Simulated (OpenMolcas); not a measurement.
# Ag³⁺ among point charges: CASSCF and CASPT2 levels and susceptibility, part 2 of 2

How does a field of 2 point charges split the states of Ag³⁺, and what χT follows?

OpenMolcas 26.06; ANO-RCC-VTZP, DKH2, active space 8 electrons in 5 orbitals (4d), orbitals: per spin and parity. Surroundings: 2 point charges of -2 e arranged as a linear pair (D∞h), 1.83 Å from the ion.

## (6) CASPT2: IPEA 0.25, imaginary shift 0.1 (closed shells correlated: 4s 4p)

Input file a.inp:

```
>>> COPY JOB001 $Project.JobIph
&CASPT2
Multistate=10 1 2 3 4 5 6 7 8 9 10
NoMult
Frozen=8 6
IPEA=0.25
Imaginary=0.1
MaxIter=60
WThr=0.0 0.3 0.05
PrWF=0.5
NoMix
>>> COPY JOB002 $Project.JobIph
&CASPT2
Multistate=15 1 2 3 4 5 6 7 8 9 10 11 12 13 14 15
NoMult
Frozen=8 6
IPEA=0.25
Imaginary=0.1
MaxIter=60
WThr=0.0 0.3 0.05
PrWF=0.5
NoMix
```

Log:

```text
Orbital specifications:
      -----------------------

      Symmetry species                           1   2
                                                ag  au
      Frozen orbitals                            8   6
      Inactive orbitals                          1   3
      Active orbitals                            5   0
      Secondary orbitals                        22  23
      Deleted orbitals                           0   0
      Number of basis functions                 36  32
Type of calculation                        SS-CASPT2
      Fock operator                              state-specific
      IPEA shift                                 0.25
      Real shift                                 0.00
      Imaginary shift                            0.10
      The input orbitals will be transformed to quasi-canonical
Reference energy:       -5313.2465383105
      E2 (Non-variational):      -0.4468876780
      Shift correction:          -0.0001176307
      E2 (Variational):          -0.4470053087
      Total energy:           -5313.6935436192
      Residual norm:              0.0000008655
      Reference weight:           0.94250
      Contributions to the CASPT2 correlation energy
      Active & Virtual Only:         -0.1818052371
      One Inactive Excited:          -0.1905971730
      Two Inactive Excited:          -0.0744852679
Reference energy:       -5313.2465383105
      E2 (Non-variational):      -0.4468876721
      Shift correction:          -0.0001176306
      E2 (Variational):          -0.4470053026
      Total energy:           -5313.6935436131
      Residual norm:              0.0000008655
      Reference weight:           0.94250
      Contributions to the CASPT2 correlation energy
      Active & Virtual Only:         -0.1818052313
      One Inactive Excited:          -0.1905971727
      Two Inactive Excited:          -0.0744852680
::    CASPT2 Root  1     Total energy:  -5313.69354362
::    CASPT2 Root  2     Total energy:  -5313.69354361
::    CASPT2 Root  3     Total energy:  -5313.68161103
::    CASPT2 Root  4     Total energy:  -5313.66081028
::    CASPT2 Root  5     Total energy:  -5313.66080949
::    CASPT2 Root  6     Total energy:  -5313.63579337
::    CASPT2 Root  7     Total energy:  -5313.63579435
::    CASPT2 Root  8     Total energy:  -5313.60557839
::    CASPT2 Root  9     Total energy:  -5313.60557839
::    CASPT2 Root 10     Total energy:  -5313.53171468
Orbital specifications:
      -----------------------

      Symmetry species                           1   2
                                                ag  au
      Frozen orbitals                            8   6
      Inactive orbitals                          1   3
      Active orbitals                            5   0
      Secondary orbitals                        22  23
      Deleted orbitals                           0   0
      Number of basis functions                 36  32
Type of calculation                        SS-CASPT2
      Fock operator                              state-specific
      IPEA shift                                 0.25
      Real shift                                 0.00
      Imaginary shift                            0.10
      The input orbitals will be transformed to quasi-canonical
Reference energy:       -5313.2116016180
      E2 (Non-variational):      -0.4473126622
      Shift correction:          -0.0000980671
      E2 (Variational):          -0.4474107293
      Total energy:           -5313.6590123473
      Residual norm:              0.0000006580
      Reference weight:           0.94428
      Contributions to the CASPT2 correlation energy
      Active & Virtual Only:         -0.1831399017
      One Inactive Excited:          -0.1881529073
      Two Inactive Excited:          -0.0760198531
Reference energy:       -5313.1890840962
      E2 (Non-variational):      -0.4548313494
      Shift correction:          -0.0001112443
      E2 (Variational):          -0.4549425937
      Total energy:           -5313.6440266899
      Residual norm:              0.0000007724
      Reference weight:           0.94168
      Contributions to the CASPT2 correlation energy
      Active & Virtual Only:         -0.1858330739
      One Inactive Excited:          -0.1937501929
      Two Inactive Excited:          -0.0752480826
::    CASPT2 Root  1     Total energy:  -5313.65901235
::    CASPT2 Root  2     Total energy:  -5313.64402669
::    CASPT2 Root  3     Total energy:  -5313.64402669
::    CASPT2 Root  4     Total energy:  -5313.62834739
::    CASPT2 Root  5     Total energy:  -5313.62831166
::    CASPT2 Root  6     Total energy:  -5313.58997851
::    CASPT2 Root  7     Total energy:  -5313.58997846
::    CASPT2 Root  8     Total energy:  -5313.59102249
::    CASPT2 Root  9     Total energy:  -5313.57987470
::    CASPT2 Root 10     Total energy:  -5313.57987470
::    CASPT2 Root 11     Total energy:  -5313.55582759
::    CASPT2 Root 12     Total energy:  -5313.55584094
::    CASPT2 Root 13     Total energy:  -5313.49922880
::    CASPT2 Root 14     Total energy:  -5313.49924829
::    CASPT2 Root 15     Total energy:  -5313.42995014
```

This run took 3.4 s in all on 1 thread, shared host.

SS-CASPT2: lowest energy less the reference's lowest, -0.4470 hartree; reference weights 0.937 to 0.944.

Spin-free states, with their symmetry labels:

```tsv
state	degeneracy	E (cm-1)	free-ion L (%)
3Pi	2	0	F (78)
3Sigma	1	2619	F (92)
3Delta	2	7184	F (100)
1Sigma	1	7579	G (56)
1Pi	2	10868	G (67)
3Phi	2	12675	F (100)
1Delta	2	14313	D (83)
3Pi	2	19306	P (78)
1Sigma	1	22501	D (49)
1Delta	2	22730	G (83)
1Pi	2	24947	D (67)
1Phi	2	30224	G (100)
3Sigma	1	35517	P (92)
1Gamma	2	42645	G (100)
1Sigma	1	57852	S (89)
```

With spin-orbit coupling:

```json
{"E (cm-1)": "0", "Degeneracy": "1", "2S+1": "3", "g": ""}
{"E (cm-1)": "280", "Degeneracy": "2", "2S+1": "3", "g": "0.00 0.00 2.40"}
{"E (cm-1)": "310", "Degeneracy": "2", "2S+1": "3", "g": "0.00 0.00 5.88"}
{"E (cm-1)": "2920", "Degeneracy": "1", "2S+1": "3", "g": ""}
{"E (cm-1)": "5400", "Degeneracy": "2", "2S+1": "3", "g": "0.00 0.00 3.45"}
{"E (cm-1)": "5790", "Degeneracy": "1", "2S+1": "3", "g": ""}
{"E (cm-1)": "6810", "Degeneracy": "2", "2S+1": "3", "g": "0.00 0.00 7.90"}
{"E (cm-1)": "8870", "Degeneracy": "2", "2S+1": "3", "g": "0.00 0.00 4.06"}
{"E (cm-1)": "10370", "Degeneracy": "2", "2S+1": "3", "g": "0.00 0.00 0.54"}
{"E (cm-1)": "10710", "Degeneracy": "1", "2S+1": "1", "g": ""}
{"E (cm-1)": "11720", "Degeneracy": "2", "2S+1": "3", "g": "0.00 0.00 10.00"}
{"E (cm-1)": "13820", "Degeneracy": "2", "2S+1": "1", "g": "0.00 0.00 1.63"}
{"E (cm-1)": "14270", "Degeneracy": "2", "2S+1": "1", "g": "0.00 0.00 3.40"}
{"E (cm-1)": "14990", "Degeneracy": "2", "2S+1": "3", "g": "0.00 0.00 6.10"}
{"E (cm-1)": "19340", "Degeneracy": "2", "2S+1": "3", "g": "0.00 0.00 3.34"}
{"E (cm-1)": "20410", "Degeneracy": "2", "2S+1": "3", "g": "0.00 0.00 2.01"}
{"E (cm-1)": "20780", "Degeneracy": "2", "2S+1": "3", "g": "0.00 0.00 5.20"}
{"E (cm-1)": "21290", "Degeneracy": "1", "2S+1": "3", "g": ""}
{"E (cm-1)": "22170", "Degeneracy": "1", "2S+1": "3", "g": ""}
{"E (cm-1)": "25360", "Degeneracy": "1", "2S+1": "1", "g": ""}
{"E (cm-1)": "25420", "Degeneracy": "2", "2S+1": "1", "g": "0.00 0.00 4.13"}
{"E (cm-1)": "28030", "Degeneracy": "2", "2S+1": "1", "g": "0.00 0.00 2.00"}
{"E (cm-1)": "32340", "Degeneracy": "2", "2S+1": "1", "g": "0.00 0.00 6.01"}
{"E (cm-1)": "37270", "Degeneracy": "1", "2S+1": "3", "g": ""}
```

Powder χT (cm³ K/mol): 0.03 at 2 K, 0.07 at 5 K, 0.14 at 10 K, 0.28 at 20 K, 0.70 at 50 K, 1.39 at 100 K, 1.93 at 150 K, 2.24 at 200 K, 2.41 at 250 K, 2.50 at 300 K.

## (7) The methods side by side

A. CASSCF
B. SS-CASPT2, IPEA 0.25, imaginary shift 0.1 (closed shells correlated: 4s 4p)

```tsv
method	ground state	first state of that spin (cm-1)	first gap with spin-orbit (cm-1)	χT at 300 K
A	3Pi	3Sigma 2162	297.5	2.59
B	3Pi	3Sigma 2619	284.8	2.50
```

## (8) Summary of results

This closing draws on all 2 parts.

```
                                            quantity                                                                        value
                                              method  SS-CASPT2, IPEA 0.25, imaginary shift 0.1 (closed shells correlated: 4s 4p)
                              spin-free ground state                                              3Pi, 2-fold in its orbital part
first state of the same spin within the active space                                                          3Sigma at 2620 cm⁻¹
                                        lowest level                                                                       1-fold
                                          next level                                                                   284.8 cm⁻¹
                                         χT at 300 K                                                               2.50 cm³ K/mol
                           effective moment at 300 K                                                                      4.47 μB
```

Cost by method:

```tsv
method	time of its own steps	time with the reference
A. CASSCF	5.6 s	5.6 s
B. SS-CASPT2, IPEA 0.25, imaginary shift 0.1, +4s 4p	3.4 s	9 s
```

Times are of one thread on a shared host.

**Reading.** The spin-free ground state (3Pi) comes to 78 % from free-ion F terms and keeps the highest spin of the shell. χT at 300 K is 2.50, against 1.00 cm³ K/mol for the spin alone, so orbital moment adds to it. The field of point charges can differ much from that of real complexes. Point charges carry no covalency, so the field is a model and not that of real ligands.
